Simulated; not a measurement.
# Pt on Pt (111), part 3 of 4

This session takes Pt and sets out to compare the adsorption sites of Pt.

DFT PBE+D3(BJ), scalar-relativistic, plane waves, PAW.

## Step 4: Start: Pt, bridge (Pt-Pt)

input.yaml reads:

```yaml
crystal:
  lattice:
    - [5.5558884584, 0.0, 0.0]
    - [-2.7779442292, 4.8115405456, 0.0]
    - [0.0, 0.0, 25.8045458955]
  atoms:
    - { symbol: Pt, position: [0.3333333333, 0.1666666667, 0.329399325] }
    - { symbol: Pt, position: [0.3333333333, 0.6666666667, 0.329399325] }
    - { symbol: Pt, position: [0.8333333333, 0.1666666667, 0.329399325] }
    - { symbol: Pt, position: [0.8333333333, 0.6666666667, 0.329399325] }
    - { symbol: Pt, position: [0.6666666667, 0.3333333333, 0.4172978672] }
    - { symbol: Pt, position: [0.6666666667, 0.8333333333, 0.4172978672] }
    - { symbol: Pt, position: [0.1666666667, 0.3333333333, 0.4172978672] }
    - { symbol: Pt, position: [0.1666666667, 0.8333333333, 0.4172978672] }
    - { symbol: Pt, position: [0.0, 0.5, 0.5046029064] }
    - { symbol: Pt, position: [0.0, 0.0, 0.5046029064] }
    - { symbol: Pt, position: [0.5, 0.5, 0.5046029064] }
    - { symbol: Pt, position: [0.5, 0.0, 0.5046029064] }
    - { symbol: Pt, position: [0.3333333333, 0.6666666667, 0.5935036426] }
    - { symbol: Pt, position: [0.3333333333, 0.1666666667, 0.5935036426] }
    - { symbol: Pt, position: [0.8333333333, 0.6666666667, 0.5935036426] }
    - { symbol: Pt, position: [0.8333333333, 0.1666666667, 0.5935036426] }
    - { symbol: Pt, position: [0.0833333333, 0.1666666667, 0.6841853391] }
basis:
  ecutwfc: 420
kpoints:
  mp_grid: { grid: [6, 6, 1] }
hamiltonian:
  xc: pbe
  dispersion: d3bj
scf:
  occupations: { method: gaussian, width: 0.1 }
output:
  forces: true
  eigenvalues: true
  write_density: true
  write_potential: true
  elf: true
  volumetric_format: npy
relax:
  adjacent_minimum: "off"
  f_tol: 0.03
  max_steps: 70
  constraints: [{ sites: [0, 1, 2, 3, 4, 5, 6, 7] }]
efield:
  axis: 3
  dipole_correction: true
```

Run with:

```sh
$ dft run input.yaml --threads 4 --pin off --max-ram 10240MiB --backend cpu --events-out ev --progress --plain --runs-dir out
```

The program printed:

```text
Warning: RAYON_NUM_THREADS=4 ignored (pool sized by the plan → 4); use --threads N
Engine: dft, aarch64-unknown-linux-gnu
Pseudopotentials: kind: paw
Pseudopotential: Pt, paw, valence charge 18, recommended cutoff 420 eV (normal), Pt.paw
Functional definition: PBE
  parameter kappa = 0.804
  parameter beta = 0.06672455060314922
  exchange = pbe_x(kappa = kappa, mu = beta*pi^2/3)
  correlation = pbe_c(beta = beta)
Crystal: 17 atoms, lattice volume = 689.817 Å³
Basis set: ecut = 420 eV, 13539 PW (Γ), exchange–correlation on 80×80×360 points (8 copies of the dense FFT grid, shifted against one another)
Bands: 184, of which v1, the nominal top of the filled ones, is band 153 counted from 1 (152 counted from 0)
Symmetry: 2 space group operations
Space group: Cm (ITA 8), of the structure as read, at distance tolerance 8.8e-5 Å
k-points: 13 of 36 (time reversal used)
Non-local potential: Pt, projectors of the file, l = 0: 3, l = 1: 2, l = 2: 2, l = 3: 1
PAW form: soft (Blöchl's): semilocal exchange-correlation on the pseudo side does not see the compensation charge
PAW one-centre angular grid: Pt, 590 points (default); XC on 64 Gauss nodes
Initial density: superposition of atomic densities (neutral atoms: chi_scale 0, normalization atom), corrected by the library's trained network
Initial wavefunctions: pseudopotential atomic-orbital guess
Functional: x = pbe(κ = 0.804, μ = 0.2195149727645171), c = pbe(β = 0.06672455060314922)
SCF iter   1: F=—  HF=-212894.360341 eV  |F-HF|=—  |Δ(HF+E_count)|=         —  Δρ=8.12e-3  dr2=3.00e0  ethr=1.77e-3  p=0.098 e·Å  D=2.57e-2 V/Å  ΔV_dip=-0.66 eV  dr2_dipole=2.85e-1  V_vac-E_F(+/−)=4.54/5.20 eV  ⟨swp⟩=7.5  Hψ=9998  notcnv=0  defer=122
efield: sawtooth ramp at fractional position 0.9568 (placed from the atoms, in the widest stretch of the axis that holds none; the zero of the levels goes with the place), width 0.1000; the density the first Hamiltonian is built on has a dipole p = 0.098 e·Å; the dipole correction subtracts the counter field D = 2.57e-2 V/Å, which shifts the + side's vacuum level by -0.66 eV against the − side's; the planar-averaged density in the ramp window peaks in size at 1.9e-5 e/Å³
preconditioner: auto → LDOS  [metal: Δε(μ)=0.019 eV  Ē_g=7.065 eV  σ=0.100 eV  W_gap=0.10  n_scr=162 (ndim 8)  ℏωp=18.4 eV  f_vac=0.564  D(μ)=29.55/eV (n_scr^D=268)  β→1.0]
SCF iter   2: F=—  HF=-212894.315459 eV  |F-HF|=—  |Δ(HF+E_count)|=   4.49e-2  Δρ=3.45e-3  dr2=3.07e-1  ethr=9.82e-4  p=0.143 e·Å  D=3.75e-2 V/Å  ΔV_dip=-0.97 eV  dr2_dipole=5.39e-2  V_vac-E_F(+/−)=4.67/5.64 eV  ⟨swp⟩=1.9  Hψ=2802  notcnv=0  defer=221
SCF iter   3: F=—  HF=-212894.318336 eV  |F-HF|=—  |Δ(HF+E_count)|=   2.88e-3  Δρ=1.95e-3  dr2=1.25e-1  ethr=1.00e-4  p=0.132 e·Å  D=3.46e-2 V/Å  ΔV_dip=-0.89 eV  dr2_dipole=6.49e-3  V_vac-E_F(+/−)=4.70/5.59 eV  ⟨swp⟩=2.0  Hψ=3275  notcnv=0  defer=221
SCF iter   4: F=—  HF=-212894.308251 eV  |F-HF|=—  |Δ(HF+E_count)|=   1.01e-2  Δρ=7.51e-4  dr2=8.99e-3  ethr=4.09e-5  p=0.144 e·Å  D=3.77e-2 V/Å  ΔV_dip=-0.97 eV  dr2_dipole=1.90e-4  V_vac-E_F(+/−)=4.72/5.69 eV  ⟨swp⟩=2.0  Hψ=3226  notcnv=0  defer=221
SCF iter   5: F=—  HF=-212894.307251 eV  |F-HF|=—  |Δ(HF+E_count)|=   1.00e-3  Δρ=2.83e-4  dr2=1.34e-3  ethr=2.94e-6  p=0.141 e·Å  D=3.70e-2 V/Å  ΔV_dip=-0.95 eV  dr2_dipole=4.16e-6  V_vac-E_F(+/−)=4.72/5.68 eV  ⟨swp⟩=3.0  Hψ=4148  notcnv=0  defer=211
SCF iter   6: F=—  HF=-212894.307260 eV  |F-HF|=—  |Δ(HF+E_count)|=   8.68e-6  Δρ=1.38e-4  dr2=5.75e-4  ethr=4.39e-7  p=0.141 e·Å  D=3.69e-2 V/Å  ΔV_dip=-0.95 eV  dr2_dipole=6.20e-7  V_vac-E_F(+/−)=4.72/5.67 eV  ⟨swp⟩=1.5  Hψ=2361  notcnv=0  defer=203
SCF iter   7: F=—  HF=-212894.307251 eV  |F-HF|=—  |Δ(HF+E_count)|=   9.05e-6  Δρ=7.56e-5  dr2=1.38e-4  ethr=1.88e-7  p=0.141 e·Å  D=3.69e-2 V/Å  ΔV_dip=-0.95 eV  dr2_dipole=7.53e-7  V_vac-E_F(+/−)=4.72/5.68 eV  ⟨swp⟩=1.1  Hψ=2136  notcnv=0  defer=203
SCF iter   8: F=-212894.307244 eV  HF=-212894.307261 eV  |F-HF|=1.66e-5  |Δ(HF+E_count)|=   9.89e-6  Δρ=2.64e-5  dr2=1.98e-5  ethr=7.35e-9  p=0.141 e·Å  D=3.69e-2 V/Å  ΔV_dip=-0.95 eV  dr2_dipole=2.28e-7  V_vac-E_F(+/−)=4.72/5.68 eV  ⟨swp⟩=22.2  Hψ=25172  notcnv=0
SCF 1 converged in 8 iterations: F = -212894.307244 eV  dr2 = 1.98e-5
relax step   1: F+E_penalty+E_count = -212894.30724430 eV  Δ(F+E_penalty+E_count) = +0.000e0 eV  max|allowed force component| = 2.560e0 eV/Å  Δτ_max = 0.0000 Å  (8 SCF iters, dr2 threshold 2.25e-5 eV, accepted)
[... from here on, the SCF cycles and remarks between the steps are left out ...]
relax step   2: F+E_penalty+E_count = -212894.71498767 eV  Δ(F+E_penalty+E_count) = -4.077e-1 eV  max|allowed force component| = 5.547e-1 eV/Å  Δτ_max = 0.1949 Å  (8 SCF iters, dr2 threshold 1.00e-4 eV, accepted)
relax step   3: F+E_penalty+E_count = -212894.84615042 eV  Δ(F+E_penalty+E_count) = -1.312e-1 eV  max|allowed force component| = 4.192e-1 eV/Å  Δτ_max = 0.2000 Å  (8 SCF iters, dr2 threshold 1.92e-5 eV, accepted)
relax step   4: F+E_penalty+E_count = -212894.96524459 eV  Δ(F+E_penalty+E_count) = -1.191e-1 eV  max|allowed force component| = 5.161e-1 eV/Å  Δτ_max = 0.1976 Å  (8 SCF iters, dr2 threshold 1.10e-5 eV, accepted)
relax step   5: F+E_penalty+E_count = -212895.05742994 eV  Δ(F+E_penalty+E_count) = -9.219e-2 eV  max|allowed force component| = 2.584e-1 eV/Å  Δτ_max = 0.1970 Å  (7 SCF iters, dr2 threshold 1.00e-4 eV, accepted)
relax step   6: F+E_penalty+E_count = -212895.10617881 eV  Δ(F+E_penalty+E_count) = -4.875e-2 eV  max|allowed force component| = 9.170e-2 eV/Å  Δτ_max = 0.2000 Å  (7 SCF iters, dr2 threshold 1.67e-5 eV, accepted)
relax step   7: F+E_penalty+E_count = -212895.10860544 eV  Δ(F+E_penalty+E_count) = -2.427e-3 eV  max|allowed force component| = 8.215e-3 eV/Å  Δτ_max = 0.0442 Å  (7 SCF iters, dr2 threshold 1.06e-6 eV, accepted)
relax step   8: F+E_penalty+E_count = -212895.10860604 eV  Δ(F+E_penalty+E_count) = -5.961e-7 eV  max|allowed force component| = 8.253e-3 eV/Å  Δτ_max = 0.0000 Å  (4 SCF iters, accepted)
WARN: The output density's exchange-correlation potential varies sharply where the density is thin. Do not read a vacuum level from v_tot or v_xc, or from such a field of the output density. On a cell that repeats whose density bears no net charge and no dipole along the vacuum's axis use v_es (v_loc + v_h of the components); under efield.dipole_correction with no amplitude use v_es + v_field, which holds any external_charges[].barrier, or the levels of the report's work_function block, which leave it out; under a non-zero efield.amplitude the vacuum is tilted and has no level; on a cell that repeats and bears such a dipole with no correction it is tilted too, and efield.dipole_correction with no amplitude gives each side of its ramp a level where efield: is served; in a cell that repeats whose density bears a net charge (total_charge, or a fill off its count) it is curved and has none; of a slab under crystal.periodic whose density bears no net charge use v_es, which has a level on each side, short of where the two are joined; of another it falls or rises all the way out and has none; of a slab beside external_charges read slab_vacuum_level instead, which it has where they leave it neutral. The grid or the basis barely resolves most such structure, and the values can differ between equally converged runs; as a rule a tighter scf.convergence.dr2_threshold does not remove it. Where the density itself ripples (under the LDA too) a higher basis.ecutwfc lessens it. The files hold the spikes' plane waves up to the density's cutoff. Files: v_tot_of_output_density and the like, and their columns of v_z.tsv (output.write_potential); v_xc_of_output_density and the like, and their columns of v_comp_z.tsv (output.write_potential_components). Measured: with its Gaussian average of σ = 0.25 Å subtracted twice, the exchange-correlation potential is over 0.1 eV at 181 of the grid points where the equally averaged density (valence and model cores) is under 1e-3 e/Å³, and 0.221 eV at the most among them, at an averaged density of 9.5e-4 e/Å³. The input density's (outcome.potential() and, of a run that writes arrays, v_tot and v_xc) is over 0.1 eV, so measured, at 181 points of its own thin density, 0.222 eV at the most. See output.write_potential in the manual, Limitations
SCF converged after 4 iterations
Free energy (F): -212895.108606 eV
Harris-Foulkes:  -212895.108606 eV  (|F-HF|=2.21e-8)
Internal energy: -212894.958260 eV  (E = F + TS)
E sigma→0 (E₀):  -212895.033433 eV
Entropy (-TS):   -0.150346 eV (-8.844 meV/atom)
Fermi energy:    5.473724 eV
Dipole field:    D = 0.046887 V/Å  (p = 0.178740 e·Å, saw-weighted, corrected)
Work function:   Φ+ = 4.4578 eV   Φ− = 5.6677 eV
Levels:          The Fermi level and band energies are counted from a zero that moves with the ramp; work functions are not
--- Per-component energies (eV) ---
  E_band       = -7568.183884
  E_kinetic    = 10832.326822
  E_local      = -559769.805897  (includes V_loc(G=0)·N_el)
  E_nonlocal   = 3402.155342
  E_hartree    = 273999.434806
  E_xc         = -4441.821676
  E_vxc        = -5136.133801  (∫ρ·V_xc dr)
  E_paw        = -160719.830107  (= ΣΔE_a)
  E_vpaw       = -4907.831220  (= ΣTr[D̂ρ^β])
  E_aug_tail   = 0.003438  (compensation charges beyond the density's cutoff)
  E_efield     = 0.004190  (sawtooth field / dipole correction)
  E_vefield    = 12.259728  (∫n·V_field dr)
  E_ewald      = 223812.426861
  E_disp       = -9.852040  (pairwise vdW)
  E_smearing   = -0.150346  (= −TS)
  E_closure    = -0.000000  (closes the sum)
  Σ components = -212895.108606   (vs F -212895.108606, Δ=0.00e0)
--- Forces (eV/Å), atoms counted from 1 ---
  atom   1  Pt     0.00877904    -0.00610919    -0.16299832
  atom   2  Pt     0.00000000     0.00873346    -0.16221300
  atom   3  Pt    -0.00877904    -0.00610919    -0.16299832
  atom   4  Pt     0.00000000    -0.00053149    -0.48081529
  atom   5  Pt     0.00000000    -0.00865915     0.27117667
  atom   6  Pt    -0.01010274     0.00785080     0.26822215
  atom   7  Pt     0.00000000     0.00294902     0.16279610
  atom   8  Pt     0.01010274     0.00785080     0.26822215
  atom   9  Pt     0.00225525    -0.00019994     0.00195055
  atom  10  Pt     0.00000000     0.00079882     0.00353417
  atom  11  Pt    -0.00225525    -0.00019994     0.00195055
  atom  12  Pt     0.00000000     0.00605926    -0.00505811
  atom  13  Pt     0.00000000    -0.00761324     0.00205398
  atom  14  Pt     0.00825308     0.00023712    -0.00013499
  atom  15  Pt     0.00000000    -0.00527737    -0.00505150
  atom  16  Pt    -0.00825308     0.00023712    -0.00013499
  atom  17  Pt     0.00000000    -0.00002121    -0.00051134
  max |Σ_I F_I| component: 9.55e-6 eV/Å
--- Band table (eV; the first three rows and the last of 13) ---
  k-point 0: bands = ["-93.1903", "-93.0125", "-92.9632", "-92.9534", "-92.9469", "-92.9465", "-92.9399", "-92.9396", "-92.9226", "-92.9059", "-92.9052", "-92.5140", "-92.4971", "-92.4969", "-92.4314", "-92.3987", "-91.6592", "-47.5551", "-47.5119", "-47.5112", "-47.4168", "-47.4145", "-47.4137", "-47.3994", "-47.3903", "-47.2865", "-47.2864", "-47.2805", "-47.2188", "-47.2183", "-47.1957", "-47.1869", "-47.1864", "-47.1515", "-47.1512", "-47.1416", "-47.1330", "-47.1224", "-47.1219", "-47.0873", "-47.0868", "-47.0841", "-47.0482", "-47.0473", "-47.0335", "-47.0168", "-47.0162", "-46.9914", "-46.9851", "-46.9613", "-46.9612", "-46.9196", "-46.9190", "-46.7411", "-46.7189", "-46.7186", "-46.7132", "-46.7126", "-46.6251", "-46.6250", "-46.5239", "-46.4989", "-46.4986", "-46.4449", "-46.3703", "-46.1202", "-45.8301", "-45.8301", "-4.1652", "-2.9369", "-1.9534", "-1.5889", "-1.4001", "-1.3738", "-1.3728", "-1.2448", "-1.2447", "-1.2128", "-0.8752", "-0.8112", "-0.8111", "-0.6887", "-0.6124", "-0.6120", "-0.4217", "-0.3789", "-0.3788", "0.2525", "0.3136", "0.3139", "1.1131", "1.2364", "1.2384", "1.5059", "1.5773", "1.5778", "1.5938", "1.6485", "1.6767", "1.6797", "1.8044", "1.8047", "1.9371", "1.9374", "2.0776", "2.1657", "2.1660", "2.2065", "2.3180", "2.3199", "2.4440", "2.4443", "2.5521", "2.9139", "2.9139", "2.9759", "3.0831", "3.0840", "3.1658", "3.5007", "3.5017", "3.6430", "3.8057", "3.8128", "3.8963", "4.0322", "4.0330", "4.3101", "4.3115", "4.3262", "4.5229", "4.5232", "4.7694", "4.8043", "4.8058", "5.0857", "5.0864", "5.2891", "5.3272", "5.3287", "5.3586", "5.3837", "5.3855", "5.5155", "5.5184", "5.5460", "5.5471", "5.5779", "5.6473", "5.6997", "5.7270", "5.7270", "5.8498", "5.9158", "5.9161", "6.0670", "6.0857", "6.0858", "6.4078", "6.4303", "6.4323", "7.6700", "7.8195", "7.8960", "7.8970", "8.1323", "8.1361", "8.1882", "8.4664", "8.5499", "8.5512", "10.1086", "10.4813", "10.4818", "10.8362", "11.0222", "11.4224", "11.5022", "11.5039", "11.5570", "11.8346", "11.8407", "11.9753", "12.6068"]
[... 3 lines left out ...]
--- Relaxed structure (8 steps of the walk, 8 accepted, 0 SCFs on fresh bases) ---
  F+E_penalty+E_count = -212895.10860604 eV   max|allowed force component| = 8.253e-3 eV/Å
  atoms:
    - { symbol: Pt, position: [0.33333333335, 0.1666666667, 0.329399325] }
    - { symbol: Pt, position: [0.3333333333499999, 0.6666666666999999, 0.329399325] }
    - { symbol: Pt, position: [0.8333333333500001, 0.1666666667, 0.329399325] }
    - { symbol: Pt, position: [0.83333333335, 0.6666666666999999, 0.329399325] }
    - { symbol: Pt, position: [0.6666666666500001, 0.3333333332999999, 0.4172978672] }
    - { symbol: Pt, position: [0.6666666666500001, 0.8333333332999999, 0.4172978672] }
    - { symbol: Pt, position: [0.16666666665000002, 0.3333333332999999, 0.4172978672] }
    - { symbol: Pt, position: [0.16666666665, 0.8333333332999999, 0.4172978672] }
    - { symbol: Pt, position: [0.00020757226758605363, 0.5004490731073623, 0.5043050922358268] }
    - { symbol: Pt, position: [0.00021528550821321452, 0.0004305710164263817, 0.5042880467570187] }
    - { symbol: Pt, position: [0.5002415008397763, 0.5004490731073623, 0.5043050922358268] }
    - { symbol: Pt, position: [0.5002103447418534, 0.0004206894837068414, 0.5074715763822544] }
    - { symbol: Pt, position: [0.3379520569392886, 0.6759041138785772, 0.5939597740594614] }
    - { symbol: Pt, position: [0.33778581759159804, 0.1637143087737557, 0.5939489359211698] }
    - { symbol: Pt, position: [0.8338948727522847, 0.6677897455045692, 0.593511566741385] }
    - { symbol: Pt, position: [0.8259284911821576, 0.1637143087737557, 0.5939489359211698] }
    - { symbol: Pt, position: [0.16723755268109075, 0.3344751053621815, 0.6703864083584342] }
```

It took 8 min on 4 threads of Arm Neoverse V2, shared host; peak memory 3.1 GiB.

Relaxation path:

```
step  E - E(step 1) (eV/cell)  largest force component (eV/Å)
   1                   0.0000                          2.5599
   2                  -0.4077                          0.5547
   3                  -0.5389                          0.4192
   4                  -0.6580                          0.5161
   5                  -0.7502                          0.2584
   6                  -0.7989                          0.0917
   7                  -0.8014                          0.0082
   8                  -0.8014                          0.0083
```

Step 1 is the start.

From the log: work function 4.46 eV (top face), 5.67 eV (bottom face); dipole along +c 0.179 e·Å per cell.

Density in a lattice plane of the grid's cell (edges 5.56 and 25.80 Å, at 0.164 of the third edge), which holds Pt.

Values in e/Å³, 12 rows by 6 columns:
```
 0.00  0.00  0.00  0.00  0.00  0.00
 0.00  0.00  0.00  0.00  0.00  0.00
 0.01  0.01  0.00  0.00  0.00  0.00
 1.08  1.17  0.12  0.02  0.02  0.12
 0.78  0.92 10.01  1.10  1.29 10.01
 1.38  1.19  0.27  1.29  1.12  0.27
 1.11  1.21  0.27  1.10  1.20  0.27
 1.06  1.26 11.25  1.06  1.26 11.25
 0.01  0.01  0.01  0.01  0.01  0.01
 0.00  0.00  0.00  0.00  0.00  0.00
 0.00  0.00  0.00  0.00  0.00  0.00
 0.00  0.00  0.00  0.00  0.00  0.00
```
Columns run along the first of these edges and rows up along the second, over one cell in 6 and 12 even steps from the bottom left corner. Atoms in the plane (fractional): Pt at (0.33, 0.33), Pt at (0.83, 0.33), Pt at (0.34, 0.59), Pt at (0.83, 0.59).

ELF in the same plane.

Values, 12 rows by 6 columns:
```
0.00 0.00 0.00 0.00 0.00 0.00
0.00 0.00 0.00 0.00 0.00 0.00
0.05 0.05 0.03 0.00 0.00 0.03
0.43 0.43 0.26 0.08 0.08 0.26
0.30 0.32 0.67 0.36 0.38 0.67
0.38 0.36 0.24 0.38 0.36 0.24
0.36 0.36 0.24 0.35 0.36 0.24
0.34 0.36 0.67 0.34 0.36 0.67
0.06 0.06 0.08 0.06 0.06 0.08
0.00 0.00 0.00 0.00 0.00 0.00
0.00 0.00 0.00 0.00 0.00 0.00
0.00 0.00 0.00 0.00 0.00 0.00
```
Columns run along the first of these edges and rows up along the second, over one cell in 6 and 12 even steps from the bottom left corner. Atoms in the plane (fractional): Pt at (0.33, 0.33), Pt at (0.83, 0.33), Pt at (0.34, 0.59), Pt at (0.83, 0.59).

Both are smooth fields of the valence electrons: close to the nuclei they are not physical.

[end of part 3 of 4]
